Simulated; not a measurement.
# C2H5BF2: single points with varied inputs

Aim: run C2H5BF2 under a spread of inputs, and see what each costs and gives.

Computed with an electronic-structure code, Gaussian basis. Level: the settings change from run to run.

## 1. The geometry

The structure was relaxed beforehand with PBE0-D4 in a triple-zeta def2 set.

10 atoms, charge 0, spin multiplicity 1.

Atoms are counted from 1 here; the program's logs count them from 0.

Bond lengths: C1–C2 1.523 Å, C1–H6 1.092 Å, C1–H7 1.092 Å, C1–H8 1.092 Å, C2–B3 1.558 Å, C2–H9 1.098 Å, C2–H10 1.098 Å, B3–F4 1.323 Å, B3–F5 1.324 Å. Angles: C2–C1–H6 111.4°, C2–C1–H7 111.3°, C2–C1–H8 111.3°, H6–C1–H7 107.7°, H6–C1–H8 107.7°, H7–C1–H8 107.1°, C1–C2–B3 115.9°, C1–C2–H9 111.0°, C1–C2–H10 110.9°, B3–C2–H9 107.3°, B3–C2–H10 107.1°, H9–C2–H10 103.9°, C2–B3–F4 122.8°, C2–B3–F5 121.4°, F4–B3–F5 115.9°.

## 2. wB97M-V/pcseg-2

This run has unrestricted orbitals, a grid of angular degree 11, relativity set to none.

Contents of in.yaml:

```yaml
crystal:
  periodic: [false, false, false]
  atoms:
    - {symbol: C, position_ang: [-1.143038, -0.282296, -0.295580]}
    - {symbol: C, position_ang: [0.379071, -0.286283, -0.348246]}
    - {symbol: B, position_ang: [1.097853, 0.612090, 0.702924]}
    - {symbol: F, position_ang: [0.441836, 1.326622, 1.602406]}
    - {symbol: F, position_ang: [2.418090, 0.701283, 0.745748]}
    - {symbol: H, position_ang: [-1.570520, -0.936461, -1.057947]}
    - {symbol: H, position_ang: [-1.507981, -0.621857, 0.676005]}
    - {symbol: H, position_ang: [-1.543754, 0.720754, -0.456264]}
    - {symbol: H, position_ang: [0.738917, 0.018956, -1.339144]}
    - {symbol: H, position_ang: [0.772626, -1.303908, -0.227004]}
basis:
  gaussian: {orbitals: pcseg-2, final_grid: {core_spheres: 5, valence_spheres: 4, degree: 11}}
magnetization: {spin_polarized: true, initial_magnetization: 0}
hamiltonian: {xc: {name: wB97M-V}, pseudopotentials: {relativity: none}}
output: {forces: true}
```

Launch:

```bash
dft run in.yaml --threads 4 --pin off --events-out ev --progress --plain --max-ram 10444MiB
```

The log of the run, shortened:

```text
Functional definition: wB97M-V
  name "wB97M-V"
  cite "Mardirossian & Head-Gordon, J. Chem. Phys. 144, 214110 (2016) doi:10.1063/1.4952647"
  cite "Becke, J. Chem. Phys. 107, 8554 (1997) doi:10.1063/1.475007"
  cite "Vydrov & Van Voorhis, J. Chem. Phys. 133, 244103 (2010) doi:10.1063/1.3521275"
  # Of w^i u^j: cxij and so on, Table III.
[...]
  gx(w, u) = 1 - cx + cx01*u + cx10*w
  gss(w, u) = css00 + css04*u^4 + css10*w + css20*w^2 + css43*w^4*u^3
  gos(w, u) = cos00 + cos10*w + (cos20 + cos21*u)*w^2 + (cos60 + cos61*u)*w^6
[...]
      + integral(e_c_pw_mod_opposite_spin*gos(b97_w_opposite, b97_u_opposite)) + vv10(b, c)
1068 factors; their error is unknown
281 factors; integrals over basis functions are off by at most 5.9e-6 eV
[...]
mean field -8269.78112888 eV, -303.9088510273 hartree, gradient 7.5e-5 eV, S^2 0.000000; 0 other end points of the search recorded, 0 dependent functions left out
[...]
reference -8269.78117409 eV, -303.9088526888 hartree; 20, 20 occupied and 200, 200 virtual orbitals, 1068 factors
Total energy: -8269.78117409 eV, -303.9088526888 hartree
Atom 0 at    -1.143038    -0.282296    -0.295580 Å, force    -0.399596     0.069117     0.099914 eV/Å
Atom 1 at     0.379071    -0.286283    -0.348246 Å, force     0.371028    -0.256283    -0.319568 eV/Å
Atom 2 at     1.097853     0.612090     0.702924 Å, force    -0.043256    -0.040478    -0.043179 eV/Å
Atom 3 at     0.441836     1.326622     1.602406 Å, force    -0.132820     0.080383     0.096909 eV/Å
Atom 4 at     2.418090     0.701283     0.745748 Å, force     0.184827     0.007775     0.001010 eV/Å
Atom 5 at    -1.570520    -0.936461    -1.057947 Å, force     0.009992     0.072213     0.082387 eV/Å
Atom 6 at    -1.507981    -0.621857     0.676005 Å, force     0.080886    -0.021846    -0.101069 eV/Å
Atom 7 at    -1.543754     0.720754    -0.456264 Å, force     0.080773    -0.091514    -0.036608 eV/Å
Atom 8 at     0.738917     0.018956    -1.339144 Å, force    -0.074083     0.060210     0.135531 eV/Å
Atom 9 at     0.772626    -1.303908    -0.227004 Å, force    -0.077753     0.120423     0.084675 eV/Å
Dipole moment:    -0.169546    -0.200765    -0.234511 e Å
```

It took 4.4 s on 4 threads of AMD EPYC 7B13, shared host; peak memory 0.67 GiB.

Largest force 0.553 eV/Å, dipole 1.69 D, ⟨S²⟩ 0.000.

## 3. wPBEh/def2-mTZVP

Set apart from the defaults: a point charge of 1.00 e beside it, high accuracy.

in.yaml, as its differences from that of step 2:

```diff
@@ -14,5 +14,5 @@
 basis:
-  gaussian: {orbitals: pcseg-2, final_grid: {core_spheres: 5, valence_spheres: 4, degree: 11}}
-magnetization: {spin_polarized: true, initial_magnetization: 0}
-hamiltonian: {xc: {name: wB97M-V}, pseudopotentials: {relativity: none}}
+  gaussian: {orbitals: def2-mTZVP, point_charges: [{charge: 1.00, position_ang: [4.936, -0.404, 0.390]}]}
+hamiltonian: {xc: {name: wPBEh}}
+accuracy: high
 output: {forces: true}
```

Same command.

The log of the run, shortened:

```text
Functional definition: wPBEh
  name "wPBEh"
  cite "Heyd, Scuseria & Ernzerhof, J. Chem. Phys. 118, 8207 (2003) doi:10.1063/1.1564060"
  cite "Krukau, Vydrov, Izmaylov & Scuseria, J. Chem. Phys. 125, 224106 (2006) doi:10.1063/1.2404663"
  cite "Heyd & Scuseria, J. Chem. Phys. 120, 7274 (2004) doi:10.1063/1.1668634"
  cite "Ernzerhof & Perdew, J. Chem. Phys. 109, 3313 (1998) doi:10.1063/1.476928"
  cite "Perdew, Burke & Ernzerhof, Phys. Rev. Lett. 77, 3865 (1996) doi:10.1103/PhysRevLett.77.3865"
  parent pbe
[...]
2323 factors; integrals over basis functions are off by at most 5.6e-9 eV
113 factors; integrals over basis functions are off by at most 1.3e-9 eV
[...]
mean field -8264.78751845 eV, -303.7253392288 hartree, gradient 2.1e-8 eV, S^2 0.000000; 0 other end points of the search recorded, 0 dependent functions left out
[...]
Atom 0 at    -1.143038    -0.282296    -0.295580 Å, force    -0.063612     0.015599     0.042077 eV/Å
Atom 1 at     0.379071    -0.286283    -0.348246 Å, force     0.267304     0.102047     0.108156 eV/Å
Atom 2 at     1.097853     0.612090     0.702924 Å, force    -1.970876     0.122037     0.101565 eV/Å
Atom 3 at     0.441836     1.326622     1.602406 Å, force     0.433292    -0.179977    -0.220660 eV/Å
Atom 4 at     2.418090     0.701283     0.745748 Å, force     1.660229    -0.110773     0.045043 eV/Å
Atom 5 at    -1.570520    -0.936461    -1.057947 Å, force     0.051339     0.030058     0.029974 eV/Å
Atom 6 at    -1.507981    -0.621857     0.676005 Å, force     0.009378     0.001355    -0.038145 eV/Å
Atom 7 at    -1.543754     0.720754    -0.456264 Å, force     0.021550    -0.039811    -0.007554 eV/Å
Atom 8 at     0.738917     0.018956    -1.339144 Å, force    -0.041712    -0.013064    -0.082025 eV/Å
Atom 9 at     0.772626    -1.303908    -0.227004 Å, force    -0.057793    -0.112228    -0.043135 eV/Å
Dipole moment:    -0.450369    -0.177937    -0.250078 e Å
```

Run time: 3.7 s. Hardware: 4 threads of AMD EPYC 7B13, shared host.

Largest force 1.977 eV/Å, dipole 2.62 D.

## 4. B2GP-PLYP/def2-TZVP

Options: multiplicity 3, relativity set to scalar.

in.yaml, as its differences from that of step 3:

```diff
@@ -14,5 +14,5 @@
 basis:
-  gaussian: {orbitals: def2-mTZVP, point_charges: [{charge: 1.00, position_ang: [4.936, -0.404, 0.390]}]}
-hamiltonian: {xc: {name: wPBEh}}
-accuracy: high
+  gaussian: {orbitals: def2-TZVP}
+magnetization: {spin_polarized: true, initial_magnetization: 2}
+hamiltonian: {xc: {name: B2GP-PLYP}, pseudopotentials: {relativity: scalar}}
 output: {forces: true}
```

Same command.

The log of the run, shortened:

```text
Functional definition: B2GP-PLYP
  name "B2GP-PLYP"
  cite "Karton, Tarnopolsky, Lamère, Schatz & Martin, J. Phys. Chem. A 112, 12868 (2008) doi:10.1021/jp801805p"
  cite "Becke, Phys. Rev. A 38, 3098 (1988) doi:10.1103/PhysRevA.38.3098"
  cite "Lee, Yang & Parr, Phys. Rev. B 37, 785 (1988) doi:10.1103/PhysRevB.37.785"
[...]
1259 factors; integrals over basis functions are off by at most 1.6e-3 eV
[...]
mean field -8252.94381614 eV, -303.2900911967 hartree, gradient 4.7e-6 eV, S^2 2.008140; 2 other end points of the search recorded, 0 dependent functions left out
5 core orbitals not correlated: weight in the atoms' cores, before any rotation towards them, 1.000 or more for the frozen orbitals, at most 0.000 for the correlated occupied ones
reference -8252.94393946 eV, -303.2900957289 hartree; 16, 14 occupied and 164, 166 virtual orbitals, 1259 factors
[...]
Relativity: scalar
Atom 0 at    -1.143038    -0.282296    -0.295580 Å, force     0.814379     1.155753     1.347857 eV/Å
Atom 1 at     0.379071    -0.286283    -0.348246 Å, force    -3.133270    -3.218919    -3.741946 eV/Å
Atom 2 at     1.097853     0.612090     0.702924 Å, force     1.330141     2.012388     2.239306 eV/Å
Atom 3 at     0.441836     1.326622     1.602406 Å, force    -2.026763     0.844284     1.166279 eV/Å
Atom 4 at     2.418090     0.701283     0.745748 Å, force     2.032033    -0.636132    -0.843416 eV/Å
Atom 5 at    -1.570520    -0.936461    -1.057947 Å, force     0.392124    -0.260647    -0.320713 eV/Å
Atom 6 at    -1.507981    -0.621857     0.676005 Å, force     0.071045    -0.119701    -0.162901 eV/Å
Atom 7 at    -1.543754     0.720754    -0.456264 Å, force     0.072418    -0.134316    -0.148231 eV/Å
Atom 8 at     0.738917     0.018956    -1.339144 Å, force     0.209325     0.737293    -0.211516 eV/Å
Atom 9 at     0.772626    -1.303908    -0.227004 Å, force     0.238568    -0.380002     0.675280 eV/Å
Dipole moment:    -0.575110    -0.500980    -0.574118 e Å
```

Run time: 14 s. Hardware: 4 threads of AMD EPYC 7B13, shared host; peak memory 0.98 GiB.

Largest force 5.846 eV/Å, dipole 4.59 D, ⟨S²⟩ 2.008.

## 5. r2SCAN50/def2-mTZVP

Options: density fitting with cc-pVTZ-jkfit.

in.yaml, as its differences from that of step 4:

```diff
@@ -14,5 +14,4 @@
 basis:
-  gaussian: {orbitals: def2-TZVP}
-magnetization: {spin_polarized: true, initial_magnetization: 2}
-hamiltonian: {xc: {name: B2GP-PLYP}, pseudopotentials: {relativity: scalar}}
+  gaussian: {orbitals: def2-mTZVP, fitting: {mean_field: cc-pVTZ-jkfit}}
+hamiltonian: {xc: {name: r2SCAN50}}
 output: {forces: true}
```

Launched as before.

The log of the run, shortened:

```text
Functional definition: r2SCAN50
  name "r2SCAN50"
  cite "Bursch, Neugebauer, Ehlert & Grimme, J. Chem. Phys. 156, 134105 (2022) doi:10.1063/5.0086040"
  cite "Furness, Kaplan, Ning, Perdew & Sun, J. Phys. Chem. Lett. 11, 8208 (2020) doi:10.1021/acs.jpclett.0c02405"
  cite "Furness, Kaplan, Ning, Perdew & Sun, J. Phys. Chem. Lett. 11, 9248 (2020) doi:10.1021/acs.jpclett.0c03077"
  parent r2scan
[...]
545 factors; integrals over basis functions are off by at most 2.2e-1 eV
[...]
mean field -8266.72178754 eV, -303.7964223069 hartree, gradient 6.1e-5 eV, S^2 0.000000; 0 other end points of the search recorded, 0 dependent functions left out
[...]
reference -8266.72179426 eV, -303.7964225539 hartree; 20, 20 occupied and 90, 90 virtual orbitals, 545 factors
Total energy: -8266.72179426 eV, -303.7964225539 hartree
Atom 0 at    -1.143038    -0.282296    -0.295580 Å, force    -0.053158     0.022360     0.029118 eV/Å
Atom 1 at     0.379071    -0.286283    -0.348246 Å, force     0.109685    -0.048793    -0.056863 eV/Å
Atom 2 at     1.097853     0.612090     0.702924 Å, force     0.130625     0.229196     0.269905 eV/Å
Atom 3 at     0.441836     1.326622     1.602406 Å, force     0.320613    -0.336245    -0.424826 eV/Å
Atom 4 at     2.418090     0.701283     0.745748 Å, force    -0.623371    -0.036538    -0.013139 eV/Å
Atom 5 at    -1.570520    -0.936461    -1.057947 Å, force     0.142430     0.190072     0.220445 eV/Å
Atom 6 at    -1.507981    -0.621857     0.676005 Å, force     0.111647     0.095558    -0.280327 eV/Å
Atom 7 at    -1.543754     0.720754    -0.456264 Å, force     0.121711    -0.288464     0.043780 eV/Å
Atom 8 at     0.738917     0.018956    -1.339144 Å, force    -0.125362    -0.093606     0.258404 eV/Å
Atom 9 at     0.772626    -1.303908    -0.227004 Å, force    -0.134820     0.266460    -0.046497 eV/Å
Dipole moment:    -0.179424    -0.217792    -0.254401 e Å
```

Run time: 1.5 s. Hardware: 4 threads of AMD EPYC 7B13, shared host.

Largest force 0.630 eV/Å, dipole 1.82 D.

(Continued in part 2 of 2.)
